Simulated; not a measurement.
**Li3Pd: a listed cell, distorted in several ways**

Aim: see how energy, forces, stress and gap of Li3Pd answer to random distortions, further strains and shifts, distortions that keep the symmetry. Nothing is relaxed unless a step says so.

Computed with an electronic-structure code (DFT PBEsol, scalar-relativistic, plane waves, PAW, unless a step's input says otherwise).

### 1 The system as given

It takes space group I4/mmm (No. 139, tetragonal). The conventional cell has a = 3.961 Å, b = 3.961 Å, c = 7.577 Å, α = 90.00°, β = 90.00°, γ = 90.00°. Around Li (site symmetry -4m2) lie 8 Li at 2.74 to 2.80 Å and 4 Pd at 2.74 Å. Li (site symmetry 4/mmm) is surrounded by 8 Li at 2.74 Å and 4 Pd at 2.80 Å. Pd (site symmetry 4/mmm) has 12 Li at 2.74 to 2.80 Å as nearest neighbours.

Coordinates:

```
Li Pd
1.0
    -1.98074    1.98074    3.78852
     1.98074   -1.98074    3.78852
     1.98074    1.98074   -3.78852
Li Pd
3 1
Direct
  0.75000 0.25000 0.50000
  0.25000 0.75000 0.50000
  0.50000 0.50000 0.00000
  0.00000 0.00000 0.00000
```

The structure comes from the Materials Project (structure only).

### 2 A distortion of lower symmetry

Against the listed cell: strain xx, yy, zz, yz, xz, xy = -0.6, -0.6, +2.4, +0.0, +0.0, +0.0 %; atoms moved by 0.25 Å root mean square, at most 0.31 Å.

The input, input.yaml:

```yaml
crystal:
  lattice:
    - [-1.9688713914, 1.9688713914, 3.8794803172]
    - [1.9688713914, -1.9688713914, 3.8794803172]
    - [1.9688713914, 1.9688713914, -3.8794803172]
  atoms:
    - { symbol: Li, position: [0.7176410749, 0.2176410749, 0.5] }
    - { symbol: Li, position: [0.2176410749, 0.7176410749, 0.5] }
    - { symbol: Li, position: [0.5414729274, 0.5414729274, 0.0] }
    - { symbol: Pd, position: [0.0232449228, 0.0232449228, 0.0] }
basis:
  ecutwfc: 420
kpoints:
  mp_grid: { grid: [14, 14, 14] }
hamiltonian:
  xc: pbesol
scf:
  occupations: { method: gaussian, width: 0.1 }
output:
  forces: true
  stress: true
  eigenvalues: true
```

Output (excerpt; [...] marks lines left out):

```text
Warning: RAYON_NUM_THREADS=1 ignored (pool sized by the plan → 1); use --threads N
[...]
Pseudopotentials: kind: paw
Pseudopotential: Li, paw, valence charge 3, recommended cutoff 420 eV (normal), Li.paw
Pseudopotential: Pd, paw, valence charge 18, recommended cutoff 420 eV (normal), Pd.paw
Functional definition: PBEsol
[...]
Crystal: 4 atoms, lattice volume = 60.155 Å³
Basis set: ecut = 420 eV, 1161 PW (Γ), exchange–correlation on 64×64×64 points (8 copies of the dense FFT grid, shifted against one another)
Bands: 18, of which v1, the nominal top of the filled ones, is band 14 counted from 1 (13 counted from 0)
Symmetry: 8 space group operations
Space group: I4mm (ITA 107), of the structure as read, at distance tolerance 3.9e-5 Å
k-points: 244 of 2744 (time reversal used)
[...]
SCF iter   1: F=—  HF=-7516.010969 eV  |F-HF|=—  |Δ(HF+E_count)|=         —  Δρ=3.71e-3  dr2=6.68e-3  ethr=1.77e-3  ⟨swp⟩=4.2  Hψ=19156  notcnv=0
[...]
SCF iter   7: F=-7516.008197 eV  HF=-7516.008197 eV  |F-HF|=4.39e-9  |Δ(HF+E_count)|=   9.67e-9  Δρ=2.96e-6  dr2=9.87e-9  ethr=3.31e-10  ⟨swp⟩=2.7  Hψ=13373  notcnv=0
[...]
SCF converged after 7 iterations
Free energy (F): -7516.008197 eV
[...]
E sigma→0 (E₀):  -7516.004753 eV
Entropy (-TS):   -0.006888 eV (-1.722 meV/atom)
Fermi energy:    6.138467 eV
[...]
--- Forces (eV/Å), atoms counted from 1 ---
  atom   1  Li     0.00000000     0.00000000     1.17436713
  atom   2  Li    -0.00000000    -0.00000000     1.17436713
  atom   3  Li    -0.00000000     0.00000000    -1.41269325
  atom   4  Pd    -0.00000000     0.00000000    -0.93593703
[...]
--- Stress (GPa, compression-positive) ---
        2.228948       0.000000       0.000000
        0.000000       2.228948      -0.000000
        0.000000      -0.000000      -0.558533
  P = ⅓ Tr σ = 1.2998 GPa (12.998 kbar)
--- Band table (eV; the first three rows and the last of 244) ---
  k-point 0: bands = ["-77.6612", "-43.4315", "-43.4315", "-43.4276", "-39.3407", "-38.9930", "-38.9659", "1.5826", "3.3596", "3.6430", "3.6687", "3.6687", "4.0820", "9.1794", "10.2122", "10.2122", "11.7234", "12.9087"]
[...]
```

It took 13 s on 1 thread of an x86-64 CPU, shared host; peak memory 0.6 GiB.

### 3 A change within a subgroup

The change: strain xx, yy, zz, yz, xz, xy = -0.8, -0.8, +5.2, +0.0, +0.0, +0.0 %; atoms moved by 0.03 Å root mean square, at most 0.05 Å.

The input, input.yaml:

```yaml
crystal:
  lattice:
    - [-1.9645930016, 1.9645930016, 3.9849526583]
    - [1.9645930016, -1.9645930016, 3.9849526583]
    - [1.9645930016, 1.9645930016, -3.9849526583]
  atoms:
    - { symbol: Li, position: [0.746439642, 0.246439642, 0.5] }
    - { symbol: Li, position: [0.246439642, 0.746439642, 0.5] }
    - { symbol: Li, position: [0.5011108029, 0.5011108029, 0.0] }
    - { symbol: Pd, position: [0.006009913, 0.006009913, 0.0] }
basis:
  ecutwfc: 420
kpoints:
  mp_grid: { grid: [16, 16, 16] }
hamiltonian:
  xc: pbesol
scf:
  occupations: { method: gaussian, width: 0.1 }
output:
  forces: true
  stress: true
  eigenvalues: true
```

Output (excerpt; [...] marks lines left out):

```text
Warning: RAYON_NUM_THREADS=1 ignored (pool sized by the plan → 1); use --threads N
[...]
[... 4 set-up lines as earlier in the session ...]
[...]
Crystal: 4 atoms, lattice volume = 61.522 Å³
Basis set: ecut = 420 eV, 1217 PW (Γ), exchange–correlation on 72×72×72 points (8 copies of the dense FFT grid, shifted against one another)
Bands: 18, of which v1, the nominal top of the filled ones, is band 14 counted from 1 (13 counted from 0)
[... 2 set-up lines as earlier in the session ...]
k-points: 349 of 4096 (time reversal used)
[...]
SCF converged after 6 iterations
Free energy (F): -7516.575901 eV
[...]
E sigma→0 (E₀):  -7516.572874 eV
Entropy (-TS):   -0.006054 eV (-1.513 meV/atom)
Fermi energy:    5.938021 eV
[...]
--- Forces (eV/Å), atoms counted from 1 ---
  atom   1  Li    -0.00000000    -0.00000000     0.10196095
  atom   2  Li    -0.00000000     0.00000000     0.10196095
  atom   3  Li     0.00000000     0.00000000    -0.08518895
  atom   4  Pd    -0.00000000     0.00000000    -0.11867851
[...]
--- Stress (GPa, compression-positive) ---
       -2.093779      -0.000000       0.000000
       -0.000000      -2.093779       0.000000
        0.000000       0.000000      -3.336130
  P = ⅓ Tr σ = -2.5079 GPa (-25.079 kbar)
--- Band table (eV; the first three rows and the last of 349) ---
  k-point 0: bands = ["-77.7261", "-43.5105", "-43.4807", "-43.4807", "-39.2892", "-39.2361", "-39.2336", "1.3839", "3.3616", "3.6254", "3.6897", "3.6897", "4.0857", "8.0372", "10.9471", "10.9471", "11.6421", "11.6421"]
[...]
```

Wall time 15 s (1 thread of an x86-64 CPU, shared host); peak memory 0.71 GiB.

### 4 A distortion of lower symmetry

The change: strain xx, yy, zz, yz, xz, xy = +4.6, +4.6, +3.0, -0.3, +0.3, +2.0 %; atoms moved by 0.03 Å root mean square, at most 0.04 Å.

The input, input.yaml:

```yaml
crystal:
  lattice:
    - [-2.0221438418, 2.0221438418, 3.8919150571]
    - [2.0416925947, -2.0416925947, 3.9123562526]
    - [2.1013732818, 2.1209220347, -3.9021356548]
  atoms:
    - { symbol: Li, position: [0.7516940281, 0.2507243921, 0.4959843967] }
    - { symbol: Li, position: [0.2557096314, 0.7547399955, 0.5040156033] }
    - { symbol: Li, position: [0.4945796648, 0.502071456, 0.0] }
    - { symbol: Pd, position: [-0.0019833242, -0.0075358436, 0.0] }
basis:
  ecutwfc: 420
kpoints:
  mp_grid: { grid: [12, 12, 12] }
hamiltonian:
  xc: pbesol
scf:
  occupations: { method: gaussian, width: 0.1 }
output:
  forces: true
  stress: true
  eigenvalues: true
  populations: true
```

Output (excerpt; [...] marks lines left out):

```text
Warning: RAYON_NUM_THREADS=1 ignored (pool sized by the plan → 1); use --threads N
[...]
[... 4 set-up lines as earlier in the session ...]
[...]
Crystal: 4 atoms, lattice volume = 66.955 Å³
Basis set: ecut = 420 eV, 1293 PW (Γ), exchange–correlation on 72×72×72 points (8 copies of the dense FFT grid, shifted against one another)
Bands: 18, of which v1, the nominal top of the filled ones, is band 14 counted from 1 (13 counted from 0)
Symmetry: 2 space group operations
Space group: Cm (ITA 8), of the structure as read, at distance tolerance 4.1e-5 Å
k-points: 476 of 1728 (time reversal used)
[...]
E sigma→0 (E₀):  -7516.459830 eV
Entropy (-TS):   -0.007561 eV (-1.890 meV/atom)
Fermi energy:    5.193587 eV
[...]
--- Forces (eV/Å), atoms counted from 1 ---
  atom   1  Li     0.02146452     0.01387274    -0.07417088
  atom   2  Li    -0.01387274    -0.02146452    -0.07417088
  atom   3  Li    -0.02954270     0.02954270     0.07947430
  atom   4  Pd     0.02194750    -0.02194750     0.06886750
[...]
--- Stress (GPa, compression-positive) ---
       -4.321401      -0.556611      -0.043364
       -0.556611      -4.321401       0.043364
       -0.043364       0.043364      -4.832595
  P = ⅓ Tr σ = -4.4918 GPa (-44.918 kbar)
--- Band table (eV; the first three rows and the last of 476) ---
  k-point 0: bands = ["-78.3178", "-44.0997", "-44.0797", "-44.0706", "-40.2699", "-40.0776", "-40.0577", "0.8619", "2.8656", "3.0562", "3.0785", "3.1270", "3.4432", "8.0342", "9.7795", "9.9071", "10.5083", "10.6142"]
[...]
--- Löwdin populations: 4 sites ---
  site symbol       q [e]
     0     Li      2.9324
     1     Li      2.9324
     2     Li      2.8175
     3     Pd     17.7246
  spilling = 0.021967 (of n_electrons = 27.000000)
```

Run time: 29 s. Hardware: 1 thread of an x86-64 CPU, shared host; peak memory 0.85 GiB.

Per atom:

```csv
atom,Löwdin electrons
Li1,2.93
Li2,2.93
Li3,2.82
Pd4,17.72
```

The Löwdin counts miss 0.59 of the 27 electrons, which the atomic orbitals do not span, so they are no charges.

### 5 A change within a subgroup

The change: strain xx, yy, zz, yz, xz, xy = +4.0, +3.9, +1.8, +2.0, +0.0, +0.0 %; atoms moved by 0.25 Å root mean square, at most 0.32 Å.

The input, input.yaml:

```yaml
crystal:
  lattice:
    - [-2.0603813946, 2.1332400726, 3.8953031441]
    - [2.0603813946, -1.9816993526, 3.8160737041]
    - [2.0603813946, 1.9816993526, -3.8160737041]
  atoms:
    - { symbol: Li, position: [0.7873542329, 0.2885308241, 0.4913378482] }
    - { symbol: Li, position: [0.2126457671, 0.7039836153, 0.5011765911] }
    - { symbol: Li, position: [0.5, 0.5408278092, 0.0408278092] }
    - { symbol: Pd, position: [0.0, -0.0333422485, -0.0333422485] }
basis:
  ecutwfc: 420
kpoints:
  mp_grid: { grid: [12, 12, 12] }
hamiltonian:
  xc: pbesol
scf:
  occupations: { method: gaussian, width: 0.1 }
output:
  forces: true
  stress: true
  eigenvalues: true
  populations: true
```

Output (excerpt; [...] marks lines left out):

```text
Warning: RAYON_NUM_THREADS=1 ignored (pool sized by the plan → 1); use --threads N
[...]
[... 4 set-up lines as earlier in the session ...]
[...]
Crystal: 4 atoms, lattice volume = 65.355 Å³
Basis set: ecut = 420 eV, 1273 PW (Γ), exchange–correlation on 72×64×64 points (8 copies of the dense FFT grid, shifted against one another)
Bands: 18, of which v1, the nominal top of the filled ones, is band 14 counted from 1 (13 counted from 0)
[... 1 set-up line as earlier in the session ...]
Space group: C2 (ITA 5), of the structure as read, at distance tolerance 4.0e-5 Å
k-points: 476 of 1728 (time reversal used)
[...]
E sigma→0 (E₀):  -7516.274123 eV
Entropy (-TS):   -0.006733 eV (-1.683 meV/atom)
Fermi energy:    5.403691 eV
[...]
--- Forces (eV/Å), atoms counted from 1 ---
  atom   1  Li    -0.16026573     0.13909273    -0.61962561
  atom   2  Li    -0.16026573    -0.13909273     0.61962561
  atom   3  Li    -0.12681916     0.00000000     0.00000000
  atom   4  Pd     0.44703776     0.00000000     0.00000000
[...]
--- Stress (GPa, compression-positive) ---
       -3.650362       0.000000       0.000000
        0.000000      -1.097309      -0.893999
        0.000000      -0.893999      -2.648338
  P = ⅓ Tr σ = -2.4653 GPa (-24.653 kbar)
--- Band table (eV; the first three rows and the last of 476) ---
  k-point 0: bands = ["-78.2096", "-44.0314", "-43.9814", "-43.9240", "-40.0646", "-39.8299", "-39.8138", "1.0231", "2.8099", "3.0022", "3.2532", "3.3139", "3.4886", "8.6364", "9.6685", "10.0880", "10.8981", "10.9810"]
[...]
--- Löwdin populations: 4 sites ---
  site symbol       q [e]
     0     Li      2.9299
     1     Li      2.9299
     2     Li      2.7988
     3     Pd     17.7322
  spilling = 0.022568 (of n_electrons = 27.000000)
```

Wall time 29 s (1 thread of an x86-64 CPU, shared host); peak memory 0.83 GiB.

Per atom:

```csv
atom,Löwdin electrons
Li1,2.93
Li2,2.93
Li3,2.80
Pd4,17.73
```

The Löwdin counts miss 0.61 of the 27 electrons, which the atomic orbitals do not span, so they are no charges.

### 6 A change within a subgroup

What differs from the listed cell: strain xx, yy, zz, yz, xz, xy = -0.9, -0.9, -9.9, +0.0, +0.0, +0.0 %; atoms moved by 0.25 Å root mean square, at most 0.40 Å.

The input, input.yaml:

```yaml
crystal:
  lattice:
    - [-1.9625528435, 1.9625528435, 3.4127727848]
    - [1.9625528435, -1.9625528435, 3.4127727848]
    - [1.9625528435, 1.9625528435, -3.4127727848]
  atoms:
    - { symbol: Li, position: [0.7567322127, 0.2567322127, 0.5] }
    - { symbol: Li, position: [0.2567322127, 0.7567322127, 0.5] }
    - { symbol: Li, position: [0.4475882544, 0.4475882544, 0.0] }
    - { symbol: Pd, position: [0.0389473203, 0.0389473203, 0.0] }
basis:
  ecutwfc: 420
kpoints:
  mp_grid: { grid: [16, 16, 16] }
hamiltonian:
  xc: pbesol
scf:
  occupations: { method: gaussian, width: 0.1 }
output:
  forces: true
  stress: true
  eigenvalues: true
  populations: true
```

Output (excerpt; [...] marks lines left out):

```text
Warning: RAYON_NUM_THREADS=1 ignored (pool sized by the plan → 1); use --threads N
[...]
[... 4 set-up lines as earlier in the session ...]
[...]
Crystal: 4 atoms, lattice volume = 52.579 Å³
Basis set: ecut = 420 eV, 1023 PW (Γ), exchange–correlation on 60×60×60 points (8 copies of the dense FFT grid, shifted against one another)
Bands: 18, of which v1, the nominal top of the filled ones, is band 14 counted from 1 (13 counted from 0)
[... 1 set-up line as earlier in the session ...]
Space group: I4mm (ITA 107), of the structure as read, at distance tolerance 3.7e-5 Å
k-points: 349 of 4096 (time reversal used)
[...]
E sigma→0 (E₀):  -7516.272530 eV
Entropy (-TS):   -0.006037 eV (-1.509 meV/atom)
Fermi energy:    7.427124 eV
[...]
--- Forces (eV/Å), atoms counted from 1 ---
  atom   1  Li     0.00000000     0.00000000    -0.17001819
  atom   2  Li     0.00000000     0.00000000    -0.17001819
  atom   3  Li     0.00000000     0.00000000     1.21158224
  atom   4  Pd    -0.00000000     0.00000000    -0.87107809
[...]
--- Stress (GPa, compression-positive) ---
        5.820434       0.000000       0.000000
        0.000000       5.820434      -0.000000
        0.000000       0.000000       3.158004
  P = ⅓ Tr σ = 4.9330 GPa (49.330 kbar)
--- Band table (eV; the first three rows and the last of 349) ---
  k-point 0: bands = ["-76.5445", "-42.3536", "-42.2929", "-42.2929", "-37.8740", "-37.4551", "-37.4266", "2.5613", "4.4432", "4.5349", "4.5349", "4.7102", "5.2351", "12.3641", "12.8168", "12.8168", "13.1553", "13.6167"]
[...]
--- Löwdin populations: 4 sites ---
  site symbol       q [e]
     0     Li      2.9535
     1     Li      2.9535
     2     Li      2.7554
     3     Pd     17.7291
  spilling = 0.022536 (of n_electrons = 27.000000)
```

Wall time 17 s (1 thread of an x86-64 CPU, shared host); peak memory 0.64 GiB.

By site:

```csv
atom,Löwdin electrons
Li1,2.95
Li2,2.95
Li3,2.76
Pd4,17.73
```

The Löwdin counts miss 0.61 of the 27 electrons, which the atomic orbitals do not span, so they are no charges.

### 7 Random moves and strain, cell strained

The change: strain xx, yy, zz, yz, xz, xy = +0.7, -1.2, +1.7, -2.0, +0.2, +0.5 %; atoms moved by 0.03 Å root mean square, at most 0.04 Å.

The input, input.yaml:

```yaml
crystal:
  lattice:
    - [-1.9764204249, 1.8730163683, 3.8107508776]
    - [1.9930141338, -2.0245570883, 3.8986559413]
    - [1.9945639667, 2.0427006301, -3.8899803176]
  atoms:
    - { symbol: Li, position: [0.7489131071, 0.2547518459, 0.5043090043] }
    - { symbol: Li, position: [0.2570912815, 0.7479002536, 0.5095949183] }
    - { symbol: Li, position: [0.5002307881, 0.5009552663, -0.0053389245] }
    - { symbol: Pd, position: [-0.0062326525, -0.0036048414, -0.0085599494] }
basis:
  ecutwfc: 420
kpoints:
  mp_grid: { grid: [10, 10, 14] }
hamiltonian:
  xc: pbesol
scf:
  occupations: { method: gaussian, width: 0.1 }
output:
  forces: true
  stress: true
  eigenvalues: true
```

Output (excerpt; [...] marks lines left out):

```text
Warning: RAYON_NUM_THREADS=1 ignored (pool sized by the plan → 1); use --threads N
[...]
[... 4 set-up lines as earlier in the session ...]
[...]
Crystal: 4 atoms, lattice volume = 60.163 Å³
Basis set: ecut = 420 eV, 1181 PW (Γ), exchange–correlation on 64×72×72 points (8 copies of the dense FFT grid, shifted against one another)
Bands: 18, of which v1, the nominal top of the filled ones, is band 14 counted from 1 (13 counted from 0)
Symmetry: 1 space group operations
Space group: P1 (ITA 1), of the structure as read, at distance tolerance 3.9e-5 Å
k-points: 704 of 1400 (time reversal used)
[...]
SCF converged after 7 iterations
Free energy (F): -7516.596757 eV
[...]
E sigma→0 (E₀):  -7516.593528 eV
Entropy (-TS):   -0.006458 eV (-1.614 meV/atom)
Fermi energy:    6.133636 eV
[...]
--- Forces (eV/Å), atoms counted from 1 ---
  atom   1  Li    -0.07574032    -0.00092449     0.02041056
  atom   2  Li     0.02011563    -0.08809527     0.06525350
  atom   3  Li     0.01953349     0.01982170    -0.09170479
  atom   4  Pd     0.03609158     0.06919834     0.00603816
[...]
--- Stress (GPa, compression-positive) ---
       -1.812674      -0.231316      -0.127264
       -0.231316      -1.395638       1.025231
       -0.127264       1.025231      -2.396897
  P = ⅓ Tr σ = -1.8684 GPa (-18.684 kbar)
--- Band table (eV; the first three rows and the last of 704) ---
  k-point 0: bands = ["-77.5717", "-43.3593", "-43.3291", "-43.3211", "-39.0951", "-38.9912", "-38.9629", "1.5327", "3.5035", "3.7649", "3.7706", "3.8509", "4.2268", "8.6674", "10.9822", "11.2012", "11.7787", "11.9734"]
[...]
```

It took 32 s on 1 thread of an x86-64 CPU, shared host; peak memory 1 GiB.

### 8 A change within the space group

What differs from the listed cell: strain xx, yy, zz, yz, xz, xy = +4.9, +4.9, +1.9, +0.0, +0.0, +0.0 %.

The input, input.yaml:

```yaml
crystal:
  lattice:
    - [-2.077078999, 2.077078999, 3.8591359755]
    - [2.077078999, -2.077078999, 3.8591359755]
    - [2.077078999, 2.077078999, -3.8591359755]
  atoms:
    - { symbol: Li, position: [0.75, 0.25, 0.5] }
    - { symbol: Li, position: [0.25, 0.75, 0.5] }
    - { symbol: Li, position: [0.5, 0.5, 0.0] }
    - { symbol: Pd, position: [0.0, 0.0, 0.0] }
basis:
  ecutwfc: 420
kpoints:
  mp_grid: { grid: [16, 16, 16] }
hamiltonian:
  xc: pbesol
scf:
  occupations: { method: gaussian, width: 0.1 }
output:
  forces: true
  stress: true
  eigenvalues: true
```

Output (excerpt; [...] marks lines left out):

```text
Warning: RAYON_NUM_THREADS=1 ignored (pool sized by the plan → 1); use --threads N
[...]
[... 4 set-up lines as earlier in the session ...]
[...]
Crystal: 4 atoms, lattice volume = 66.597 Å³
Basis set: ecut = 420 eV, 1273 PW (Γ), exchange–correlation on 72×72×72 points (8 copies of the dense FFT grid, shifted against one another)
Bands: 18, of which v1, the nominal top of the filled ones, is band 14 counted from 1 (13 counted from 0)
Symmetry: 16 space group operations
Space group: I4/mmm (ITA 139), of the structure as read, at distance tolerance 4.1e-5 Å
k-points: 349 of 4096
[...]
SCF iter   1: F=—  HF=-7516.488921 eV  |F-HF|=—  |Δ(HF+E_count)|=         —  Δρ=4.41e-3  dr2=1.48e-2  ethr=1.77e-3  ⟨swp⟩=4.2  Hψ=27229  notcnv=0
[...]
SCF converged after 6 iterations
Free energy (F): -7516.485314 eV
[...]
E sigma→0 (E₀):  -7516.481895 eV
Entropy (-TS):   -0.006838 eV (-1.710 meV/atom)
Fermi energy:    5.242620 eV
[...]
--- Forces (eV/Å), atoms counted from 1 ---
  atom   1  Li    -0.00000000    -0.00000000     0.00000000
  atom   2  Li     0.00000000     0.00000000     0.00000000
  atom   3  Li     0.00000000    -0.00000000     0.00000000
  atom   4  Pd     0.00000000     0.00000000     0.00000000
[...]
--- Stress (GPa, compression-positive) ---
       -4.340018       0.000000       0.000000
        0.000000      -4.340018       0.000000
        0.000000       0.000000      -4.669921
  P = ⅓ Tr σ = -4.4500 GPa (-44.500 kbar)
--- Band table (eV; the first three rows and the last of 349) ---
  k-point 0: bands = ["-78.2827", "-44.0635", "-44.0403", "-44.0403", "-40.2423", "-40.0085", "-39.9893", "0.8919", "2.8976", "3.0900", "3.0900", "3.1708", "3.4756", "8.2293", "9.8862", "9.8862", "10.6254", "10.6933"]
[...]
```

Run time: 10 s. Hardware: 1 thread of an x86-64 CPU, shared host; peak memory 0.64 GiB.

### 9 All points side by side

```
step                                    case  energy (meV/atom)  pressure (GPa)  largest force (eV/Å)  gap on the mesh (eV)
                    listed cell, run earlier                  0            -1.6                  0.00                  0.00
   2          a distortion of lower symmetry            +153.6*             1.3                  1.41                  0.00
   3              a change within a subgroup              +11.6            -2.5                  0.12                  0.00
   4          a distortion of lower symmetry             +39.9*            -4.5                  0.09                  0.00
   5              a change within a subgroup             +86.3*            -2.5                  0.65                  0.00
   6              a change within a subgroup              +86.7             4.9                  1.21                  0.00
   7  random moves and strain, cell strained              +6.4*            -1.9                  0.11                  0.00
   8         a change within the space group              +34.3            -4.4                  0.00                  0.00
```

Energies are counted from the listed cell, with the smearing taken to zero; a star marks another k mesh, which can shift energies by itself, so starred rows don't rank against the others. A gap of 0.00 means none on the mesh at this level.

**Reading.** The listed cell carries -1.6 GPa and forces up to 0.00 eV/Å at this level, so it is not this functional's equilibrium. The comparable points lie above the listed cell. Among the distorted cells of the listed formula and level the largest force, 1.41 eV/Å, acts on Li3 in step 2. The pressure is 4.9 GPa in the smallest cell and -4.5 GPa in the largest; between them shape and moved atoms count too. The distorted cells of the listed formula and level show no gap on the mesh.
